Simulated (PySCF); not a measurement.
# TeS (triplet) under other conditions

One physical setting of the base script is moved in each run, with the edits that it forces.

The runs use PySCF 2.14.0; method and basis as typed in the scripts.

6 further runs of the same task are left out: 3 for a known fault of the program, 3 that didn't finish.

## 1. Starting geometry

TeS (triplet): 2 atoms, charge 0, spin multiplicity 3.

Bond lengths: Te1–S2 2.305 Å.

## 2. Base script

Input file input.py:

```python
from pyscf import gto, dft, tdscf

mol = gto.M(
    atom='Te 0 0 0; S 0 0 2.305',
    basis='sbkjc',
    ecp={'Te': 'sbkjc', 'S': 'sbkjc'},
    charge=0,
    spin=2,
    verbose=4,
)
mf = dft.UKS(mol, xc='bhandhlyp')
mf.kernel()
td = tdscf.TDDFT(mf)
td.nstates = 4
td.kernel()
td.analyze(verbose=3)
mf.dip_moment()
print('orbital energies (hartree):', [e[max(0, n-3):n+3].round(4) for e, n in zip(mf.mo_energy, mol.nelec)])
```

Started as:

```console
> OMP_NUM_THREADS=1 python input.py
```

The log of this run is left out.

In short: E(SCF) = -18.084062 Eh, 10 cycles, ⟨S²⟩ = 2.009, μ = 2.38 D, excitations 1.53, 1.53, 1.58, 3.08 eV.

The bond length is a typed value, not an optimised one. The triplet is typed in the script; nothing here shows that it is the ground state.

## 3. Bond 0.1 Å

Run 1 changes bond length: 2.305 Å → 0.1 Å.

input.py, as its differences from that of step 2:

```diff
@@ -3,3 +3,3 @@
 mol = gto.M(
-    atom='Te 0 0 0; S 0 0 2.305',
+    atom='Te 0 0 0; S 0 0 0.1',
     basis='sbkjc',
```

Started as:

```console
> OMP_NUM_THREADS=1 python input.py
```

The program printed:

```text
PySCF version 2.14.0

[INPUT] verbose = 4
[INPUT] num. atoms = 2
[INPUT] num. electrons = 12
[INPUT] charge = 0
[INPUT] spin (= nelec alpha-beta = 2S) = 2
[INPUT] symmetry False subgroup None
[INPUT] Mole.unit = angstrom
[INPUT] Symbol           X                Y                Z      unit          X                Y                Z       unit  Magmom
[INPUT]  1 Te     0.000000000000   0.000000000000   0.000000000000 AA    0.000000000000   0.000000000000   0.000000000000 Bohr   0.0
[INPUT]  2 S      0.000000000000   0.000000000000   0.100000000000 AA    0.000000000000   0.000000000000   0.188972612457 Bohr   0.0

nuclear repulsion = 190.5037959312
number of shells = 8
number of NR pGTOs = 36
number of NR cGTOs = 16
basis = sbkjc
ecp = {'Te': 'sbkjc', 'S': 'sbkjc'}

******** <class 'pyscf.dft.uks.UKS'> ********
method = UKS
initial guess = minao
damping factor = 0
level_shift factor = 0
DIIS = <class 'pyscf.scf.diis.CDIIS'>
diis_start_cycle = 1
diis_space = 8
diis_damp = 0
SCF conv_tol = 1e-09
SCF conv_tol_grad = None
SCF max_cycles = 50
direct_scf = True
direct_scf_tol = 1e-13
number electrons alpha = 7  beta = 5
XC library pyscf.dft.libxc version 7.0.0
    S. Lehtola, C. Steigemann, M. J.T. Oliveira, and M. A.L. Marques.,  SoftwareX 7, 1–5 (2018)
XC functionals = bhandhlyp
    A. D. Becke.,  J. Chem. Phys. 98, 1372 (1993)
    Defined through Gaussian implementation.
radial grids:
    Treutler-Ahlrichs [JCP 102, 346 (1995); DOI:10.1063/1.469408] (M4) radial grids

becke partition: Becke, JCP 88, 2547 (1988); DOI:10.1063/1.454033
pruning grids: <function nwchem_prune>
grids dens level: 3
symmetrized grids: False
atomic radii adjust function: <function treutler_atomic_radii_adjust>
small_rho_cutoff = 0
Set gradient conv threshold to 3.16228e-05
tot grids = 40840
init E= 153.751442782023
[... the frontier-level lines of each cycle are left out ...]

cycle= 1 E= 157.036101312149  delta_E= 3.28  |g|= 0.776  |ddm|= 29.9
cycle= 2 E= 156.674218256777  delta_E= -0.362  |g|= 0.189  |ddm|= 13.8
cycle= 3 E= 156.659077432445  delta_E= -0.0151  |g|= 0.0149  |ddm|= 2.15
cycle= 4 E= 156.65877637461  delta_E= -0.000301  |g|= 0.00377  |ddm|= 0.361
cycle= 5 E= 156.658751602918  delta_E= -2.48e-05  |g|= 0.000738  |ddm|= 0.0818
cycle= 6 E= 156.658747378627  delta_E= -4.22e-06  |g|= 0.000414  |ddm|= 0.0326
cycle= 7 E= 156.658744025552  delta_E= -3.35e-06  |g|= 0.000221  |ddm|= 0.0403
cycle= 8 E= 156.65874269676  delta_E= -1.33e-06  |g|= 5.91e-06  |ddm|= 0.0464
cycle= 9 E= 156.658742696712  delta_E= -4.8e-11  |g|= 4.75e-07  |ddm|= 0.000208
Extra cycle  E= 156.658742696711  delta_E= -3.13e-13  |g|= 1.67e-07  |ddm|= 1.55e-05
converged SCF energy = 156.658742696711  <S^2> = 2.0134395  2S+1 = 3.0089463

******** <class 'pyscf.tdscf.uks.TDDFT'> for <class 'pyscf.dft.uks.UKS'> ********
nstates = 4
deg_eia_thresh = 1.000e-03
wfnsym = None
conv_tol = 1e-05
eigh lindep = 1e-12
eigh level_shift = 0
eigh max_cycle = 100

Excitation energies (eV)
[0.07967213 0.07967213 1.37379096 2.66809458]

** Excitation energies and oscillator strengths **
Excited State   1:      0.07967 eV  15561.80 nm  f=0.0000
Excited State   2:      0.07967 eV  15561.80 nm  f=0.0000
Excited State   3:      1.37379 eV    902.50 nm  f=0.0100
Excited State   4:      2.66809 eV    464.69 nm  f=0.3611
Dipole moment(X, Y, Z, Debye):  0.00000, -0.00000, -1.20863
orbital energies (hartree): [array([-0.2419, -0.1561, -0.1561, -0.0657,  0.2146,  0.2225]), array([-1.214 , -1.204 , -0.193 , -0.0527, -0.0355, -0.0355])]
```

Wall time 4.9 s (1 thread of Intel Xeon 6975P-C, shared host).

The geometry (0.1 Å) was meant as a poor choice, so the numbers below may not describe TeS (triplet) as the base run means it. Outcome: E(SCF) = 156.658743 Eh, 9 cycles, ⟨S²⟩ = 2.013, μ = 1.21 D, excitations 0.08, 0.08, 1.37, 2.67 eV.

The absorption lines that the run found.

```
excitation energy (eV)  relative intensity
                  1.37                   3
                  2.67                 100
```

## 4. Bond 2.374 Å

Run 2 changes bond length: 2.305 Å → 2.374 Å.

input.py, as its differences from that of step 2:

```diff
@@ -3,3 +3,3 @@
 mol = gto.M(
-    atom='Te 0 0 0; S 0 0 2.305',
+    atom='Te 0 0 0; S 0 0 2.374',
     basis='sbkjc',
```

Started as:

```console
> OMP_NUM_THREADS=1 python input.py
```

The program printed:

```text
PySCF version 2.14.0

[INPUT] verbose = 4
[INPUT] num. atoms = 2
[INPUT] num. electrons = 12
[INPUT] charge = 0
[INPUT] spin (= nelec alpha-beta = 2S) = 2
[INPUT] symmetry False subgroup None
[INPUT] Mole.unit = angstrom
[INPUT] Symbol           X                Y                Z      unit          X                Y                Z       unit  Magmom
[INPUT]  1 Te     0.000000000000   0.000000000000   0.000000000000 AA    0.000000000000   0.000000000000   0.000000000000 Bohr   0.0
[INPUT]  2 S      0.000000000000   0.000000000000   2.374000000000 AA    0.000000000000   0.000000000000   4.486209819717 Bohr   0.0

nuclear repulsion = 8.02459123551811
number of shells = 8
number of NR pGTOs = 36
number of NR cGTOs = 16
basis = sbkjc
ecp = {'Te': 'sbkjc', 'S': 'sbkjc'}

******** <class 'pyscf.dft.uks.UKS'> ********
method = UKS
initial guess = minao
damping factor = 0
level_shift factor = 0
DIIS = <class 'pyscf.scf.diis.CDIIS'>
diis_start_cycle = 1
diis_space = 8
diis_damp = 0
SCF conv_tol = 1e-09
SCF conv_tol_grad = None
SCF max_cycles = 50
direct_scf = True
direct_scf_tol = 1e-13
number electrons alpha = 7  beta = 5
XC library pyscf.dft.libxc version 7.0.0
    S. Lehtola, C. Steigemann, M. J.T. Oliveira, and M. A.L. Marques.,  SoftwareX 7, 1–5 (2018)
XC functionals = bhandhlyp
    A. D. Becke.,  J. Chem. Phys. 98, 1372 (1993)
    Defined through Gaussian implementation.
radial grids:
    Treutler-Ahlrichs [JCP 102, 346 (1995); DOI:10.1063/1.469408] (M4) radial grids

becke partition: Becke, JCP 88, 2547 (1988); DOI:10.1063/1.454033
pruning grids: <function nwchem_prune>
grids dens level: 3
symmetrized grids: False
atomic radii adjust function: <function treutler_atomic_radii_adjust>
small_rho_cutoff = 0
Set gradient conv threshold to 3.16228e-05
tot grids = 40840
init E= -17.4287928002393
[... the frontier-level lines of each cycle are left out ...]

cycle= 1 E= -18.0254567067499  delta_E= -0.597  |g|= 0.238  |ddm|= 2.07
cycle= 2 E= -18.0150847553828  delta_E= 0.0104  |g|= 0.269  |ddm|= 0.778
cycle= 3 E= -18.0744593012083  delta_E= -0.0594  |g|= 0.0978  |ddm|= 0.485
cycle= 4 E= -18.0842188587153  delta_E= -0.00976  |g|= 0.00627  |ddm|= 0.148
cycle= 5 E= -18.0842909361294  delta_E= -7.21e-05  |g|= 0.00115  |ddm|= 0.0227
cycle= 6 E= -18.0842932603719  delta_E= -2.32e-06  |g|= 0.000235  |ddm|= 0.00393
cycle= 7 E= -18.0842934369716  delta_E= -1.77e-07  |g|= 0.000145  |ddm|= 0.000925
cycle= 8 E= -18.084293504962  delta_E= -6.8e-08  |g|= 5.14e-05  |ddm|= 0.000835
cycle= 9 E= -18.0842935090181  delta_E= -4.06e-09  |g|= 5.16e-06  |ddm|= 0.000185
cycle= 10 E= -18.0842935091752  delta_E= -1.57e-10  |g|= 2.99e-06  |ddm|= 3.25e-05
Extra cycle  E= -18.0842935092013  delta_E= -2.6e-11  |g|= 2.56e-06  |ddm|= 1.15e-05
converged SCF energy = -18.0842935092013  <S^2> = 2.009397  2S+1 = 3.0062581

******** <class 'pyscf.tdscf.uks.TDDFT'> for <class 'pyscf.dft.uks.UKS'> ********
nstates = 4
deg_eia_thresh = 1.000e-03
wfnsym = None
conv_tol = 1e-05
eigh lindep = 1e-12
eigh level_shift = 0
eigh max_cycle = 100

Excitation energies (eV)
[1.16323646 1.16323659 1.21341814 2.74167853]

** Excitation energies and oscillator strengths **
Excited State   1:      1.16324 eV   1065.86 nm  f=0.0000
Excited State   2:      1.16324 eV   1065.86 nm  f=0.0000
Excited State   3:      1.21342 eV   1021.78 nm  f=0.0000
Excited State   4:      2.74168 eV    452.22 nm  f=0.0852
Dipole moment(X, Y, Z, Debye):  0.00000, -0.00000, -2.42340
orbital energies (hartree): [array([-0.387 , -0.2964, -0.2964, -0.0509,  0.1965,  0.1993]), array([-0.3749, -0.3105, -0.3105, -0.1224, -0.1224, -0.0319])]
```

It took 2.6 s on 1 thread of Intel Xeon 6975P-C, shared host.

This run: E(SCF) = -18.084294 Eh (-0.0063 eV from the base), 10 cycles, ⟨S²⟩ = 2.009, μ = 2.42 D, excitations 1.16, 1.16, 1.21, 2.74 eV.

The absorption lines that the run found.

```
excitation energy (eV)  relative intensity
                  2.74                 100
```

## 5. Electric field 0.005 a.u.

Run 3 changes electric field: none → 0.005 a.u.

input.py, as its differences from that of step 2:

```diff
@@ -11,2 +11,7 @@
 mf = dft.UKS(mol, xc='bhandhlyp')
+field = 0.005  # electric field along z, atomic units
+h = mf.get_hcore() + field*mol.intor('int1e_r')[2]
+mf.get_hcore = lambda *args: h
+e_nuc = mol.energy_nuc() - field*mol.atom_charges() @ mol.atom_coords()[:, 2]
+mf.energy_nuc = lambda *args: e_nuc
 mf.kernel()
```

Started as:

```console
> OMP_NUM_THREADS=1 python input.py
```

The program printed:

```text
PySCF version 2.14.0

[INPUT] verbose = 4
[INPUT] num. atoms = 2
[INPUT] num. electrons = 12
[INPUT] charge = 0
[INPUT] spin (= nelec alpha-beta = 2S) = 2
[INPUT] symmetry False subgroup None
[INPUT] Mole.unit = angstrom
[INPUT] Symbol           X                Y                Z      unit          X                Y                Z       unit  Magmom
[INPUT]  1 Te     0.000000000000   0.000000000000   0.000000000000 AA    0.000000000000   0.000000000000   0.000000000000 Bohr   0.0
[INPUT]  2 S      0.000000000000   0.000000000000   2.305000000000 AA    0.000000000000   0.000000000000   4.355818717122 Bohr   0.0

nuclear repulsion = 8.26480676491106
number of shells = 8
number of NR pGTOs = 36
number of NR cGTOs = 16
basis = sbkjc
ecp = {'Te': 'sbkjc', 'S': 'sbkjc'}

******** <class 'pyscf.dft.uks.UKS'> ********
method = UKS
initial guess = minao
damping factor = 0
level_shift factor = 0
DIIS = <class 'pyscf.scf.diis.CDIIS'>
diis_start_cycle = 1
diis_space = 8
diis_damp = 0
SCF conv_tol = 1e-09
SCF conv_tol_grad = None
SCF max_cycles = 50
direct_scf = True
direct_scf_tol = 1e-13
number electrons alpha = 7  beta = 5
XC library pyscf.dft.libxc version 7.0.0
    S. Lehtola, C. Steigemann, M. J.T. Oliveira, and M. A.L. Marques.,  SoftwareX 7, 1–5 (2018)
XC functionals = bhandhlyp
    A. D. Becke.,  J. Chem. Phys. 98, 1372 (1993)
    Defined through Gaussian implementation.
radial grids:
    Treutler-Ahlrichs [JCP 102, 346 (1995); DOI:10.1063/1.469408] (M4) radial grids

becke partition: Becke, JCP 88, 2547 (1988); DOI:10.1063/1.454033
pruning grids: <function nwchem_prune>
grids dens level: 3
symmetrized grids: False
atomic radii adjust function: <function treutler_atomic_radii_adjust>
small_rho_cutoff = 0
Set gradient conv threshold to 3.16228e-05
tot grids = 40840
init E= -17.4521073177598
[... the frontier-level lines of each cycle are left out ...]

cycle= 1 E= -17.9934740581254  delta_E= -0.541  |g|= 0.293  |ddm|= 2.08
cycle= 2 E= -17.938331101957  delta_E= 0.0551  |g|= 0.379  |ddm|= 0.988
cycle= 3 E= -18.0744629903686  delta_E= -0.136  |g|= 0.0757  |ddm|= 0.63
cycle= 4 E= -18.0804345195205  delta_E= -0.00597  |g|= 0.00718  |ddm|= 0.127
cycle= 5 E= -18.0805176294658  delta_E= -8.31e-05  |g|= 0.00167  |ddm|= 0.0229
cycle= 6 E= -18.0805221359895  delta_E= -4.51e-06  |g|= 0.000331  |ddm|= 0.00534
cycle= 7 E= -18.0805224703341  delta_E= -3.34e-07  |g|= 0.000185  |ddm|= 0.00137
cycle= 8 E= -18.0805225702983  delta_E= -1e-07  |g|= 5.63e-05  |ddm|= 0.00107
cycle= 9 E= -18.0805225742171  delta_E= -3.92e-09  |g|= 6.59e-06  |ddm|= 0.000152
cycle= 10 E= -18.0805225744415  delta_E= -2.24e-10  |g|= 2.35e-06  |ddm|= 4.46e-05
Extra cycle  E= -18.0805225744632  delta_E= -2.16e-11  |g|= 1.48e-06  |ddm|= 9.31e-06
converged SCF energy = -18.0805225744632  <S^2> = 2.0090813  2S+1 = 3.0060481

******** <class 'pyscf.tdscf.uks.TDDFT'> for <class 'pyscf.dft.uks.UKS'> ********
nstates = 4
deg_eia_thresh = 1.000e-03
wfnsym = None
conv_tol = 1e-05
eigh lindep = 1e-12
eigh level_shift = 0
eigh max_cycle = 100

Excitation energies (eV)
[1.46177307 1.46177351 1.51429128 3.05130011]

** Excitation energies and oscillator strengths **
Excited State   1:      1.46177 eV    848.18 nm  f=0.0000
Excited State   2:      1.46177 eV    848.18 nm  f=0.0000
Excited State   3:      1.51429 eV    818.76 nm  f=0.0000
Excited State   4:      3.05130 eV    406.33 nm  f=0.1025
Dipole moment(X, Y, Z, Debye):  0.00000,  0.00000, -1.21807
orbital energies (hartree): [array([-0.3855, -0.284 , -0.284 , -0.0326,  0.1997,  0.2031]), array([-0.3693, -0.3076, -0.3076, -0.1093, -0.1093, -0.0145])]
```

Run time: 2.5 s. Hardware: 1 thread of Intel Xeon 6975P-C, shared host.

This run: E(SCF) = -18.080523 Eh (+0.0963 eV from the base), 10 cycles, ⟨S²⟩ = 2.009, μ = 1.22 D, excitations 1.46, 1.46, 1.51, 3.05 eV.

Spectrum from the printed roots.

excitation energy (eV) (relative intensity): 3.05 (100)

## 6. Bond 2.466 Å

Run 4 changes bond length: 2.305 Å → 2.466 Å.

input.py, as its differences from that of step 2:

```diff
@@ -3,3 +3,3 @@
 mol = gto.M(
-    atom='Te 0 0 0; S 0 0 2.305',
+    atom='Te 0 0 0; S 0 0 2.466',
     basis='sbkjc',
```

Started as:

```console
> OMP_NUM_THREADS=1 python input.py
```

The program printed:

```text
PySCF version 2.14.0

[INPUT] verbose = 4
[INPUT] num. atoms = 2
[INPUT] num. electrons = 12
[INPUT] charge = 0
[INPUT] spin (= nelec alpha-beta = 2S) = 2
[INPUT] symmetry False subgroup None
[INPUT] Mole.unit = angstrom
[INPUT] Symbol           X                Y                Z      unit          X                Y                Z       unit  Magmom
[INPUT]  1 Te     0.000000000000   0.000000000000   0.000000000000 AA    0.000000000000   0.000000000000   0.000000000000 Bohr   0.0
[INPUT]  2 S      0.000000000000   0.000000000000   2.466000000000 AA    0.000000000000   0.000000000000   4.660064623177 Bohr   0.0

nuclear repulsion = 7.7252147579562
number of shells = 8
number of NR pGTOs = 36
number of NR cGTOs = 16
basis = sbkjc
ecp = {'Te': 'sbkjc', 'S': 'sbkjc'}

******** <class 'pyscf.dft.uks.UKS'> ********
method = UKS
initial guess = minao
damping factor = 0
level_shift factor = 0
DIIS = <class 'pyscf.scf.diis.CDIIS'>
diis_start_cycle = 1
diis_space = 8
diis_damp = 0
SCF conv_tol = 1e-09
SCF conv_tol_grad = None
SCF max_cycles = 50
direct_scf = True
direct_scf_tol = 1e-13
number electrons alpha = 7  beta = 5
XC library pyscf.dft.libxc version 7.0.0
    S. Lehtola, C. Steigemann, M. J.T. Oliveira, and M. A.L. Marques.,  SoftwareX 7, 1–5 (2018)
XC functionals = bhandhlyp
    A. D. Becke.,  J. Chem. Phys. 98, 1372 (1993)
    Defined through Gaussian implementation.
radial grids:
    Treutler-Ahlrichs [JCP 102, 346 (1995); DOI:10.1063/1.469408] (M4) radial grids

becke partition: Becke, JCP 88, 2547 (1988); DOI:10.1063/1.454033
pruning grids: <function nwchem_prune>
grids dens level: 3
symmetrized grids: False
atomic radii adjust function: <function treutler_atomic_radii_adjust>
small_rho_cutoff = 0
Set gradient conv threshold to 3.16228e-05
tot grids = 40840
init E= -17.4016357317647
[... the frontier-level lines of each cycle are left out ...]

cycle= 1 E= -18.0210352468514  delta_E= -0.619  |g|= 0.239  |ddm|= 2.06
cycle= 2 E= -17.9888564427437  delta_E= 0.0322  |g|= 0.305  |ddm|= 0.791
cycle= 3 E= -18.0682468182864  delta_E= -0.0794  |g|= 0.108  |ddm|= 0.538
cycle= 4 E= -18.0801923176901  delta_E= -0.0119  |g|= 0.00622  |ddm|= 0.157
cycle= 5 E= -18.0802689243929  delta_E= -7.66e-05  |g|= 0.00173  |ddm|= 0.0236
cycle= 6 E= -18.0802735912599  delta_E= -4.67e-06  |g|= 0.000394  |ddm|= 0.00479
cycle= 7 E= -18.0802741057841  delta_E= -5.15e-07  |g|= 0.000264  |ddm|= 0.00155
cycle= 8 E= -18.0802743491837  delta_E= -2.43e-07  |g|= 9.74e-05  |ddm|= 0.00165
cycle= 9 E= -18.0802743642064  delta_E= -1.5e-08  |g|= 1.32e-05  |ddm|= 0.000339
cycle= 10 E= -18.0802743654999  delta_E= -1.29e-09  |g|= 7.37e-06  |ddm|= 9.81e-05
cycle= 11 E= -18.0802743659673  delta_E= -4.67e-10  |g|= 1.8e-06  |ddm|= 8.23e-05
Extra cycle  E= -18.0802743659787  delta_E= -1.13e-11  |g|= 1.35e-06  |ddm|= 6.71e-06
converged SCF energy = -18.0802743659787  <S^2> = 2.0100879  2S+1 = 3.0067178

******** <class 'pyscf.tdscf.uks.TDDFT'> for <class 'pyscf.dft.uks.UKS'> ********
nstates = 4
deg_eia_thresh = 1.000e-03
wfnsym = None
conv_tol = 1e-05
eigh lindep = 1e-12
eigh level_shift = 0
eigh max_cycle = 100

Excitation energies (eV)
[0.61451858 0.61451868 0.6733031  2.31959585]

** Excitation energies and oscillator strengths **
Excited State   1:      0.61452 eV   2017.58 nm  f=0.0000
Excited State   2:      0.61452 eV   2017.58 nm  f=0.0000
Excited State   3:      0.67330 eV   1841.43 nm  f=0.0000
Excited State   4:      2.31960 eV    534.51 nm  f=0.0652
Dipole moment(X, Y, Z, Debye): -0.00000, -0.00000, -2.47246
orbital energies (hartree): [array([-0.3807, -0.3015, -0.3015, -0.0671,  0.193 ,  0.1999]), array([-0.3705, -0.3026, -0.3026, -0.1283, -0.1283, -0.0477])]
```

Wall time 3.3 s (1 thread of Intel Xeon 6975P-C, shared host).

Result: E(SCF) = -18.080274 Eh (+0.1031 eV from the base), 11 cycles, ⟨S²⟩ = 2.010, μ = 2.47 D, excitations 0.61, 0.61, 0.67, 2.32 eV.

Spectrum from the printed roots.

```csv
excitation energy (eV),relative intensity
2.32,100
```

## 7. All runs together

| run | E(SCF) (hartree) | from base (eV) | cycles | gap, α spin (eV) | SCF dipole (D) | after the SCF |
| --- | --- | --- | --- | --- | --- | --- |
| base | -18.084062 | 0 | 10 | 6.91 | 2.38 | lowest root found 1.53 eV |
| bond 0.1 Å (poor choice) | 156.658743 | +4754.9940 | 9 | 2.46 | 1.21 | lowest root found 0.08 eV |
| bond 2.374 Å | -18.084294 | -0.0063 | 10 | 6.68 | 2.42 | lowest root found 1.16 eV |
| electric field 0.005 a.u. | -18.080523 | +0.0963 | 10 | 6.84 | 1.22 | lowest root found 1.46 eV |
| bond 2.466 Å | -18.080274 | +0.1031 | 11 | 6.38 | 2.47 | lowest root found 0.61 eV |

With bond 0.1 Å the frontier gap moves by over 1.5 eV, which can mean another electronic state rather than the bond length alone. Rows marked «poor choice» come from settings spoiled on purpose.
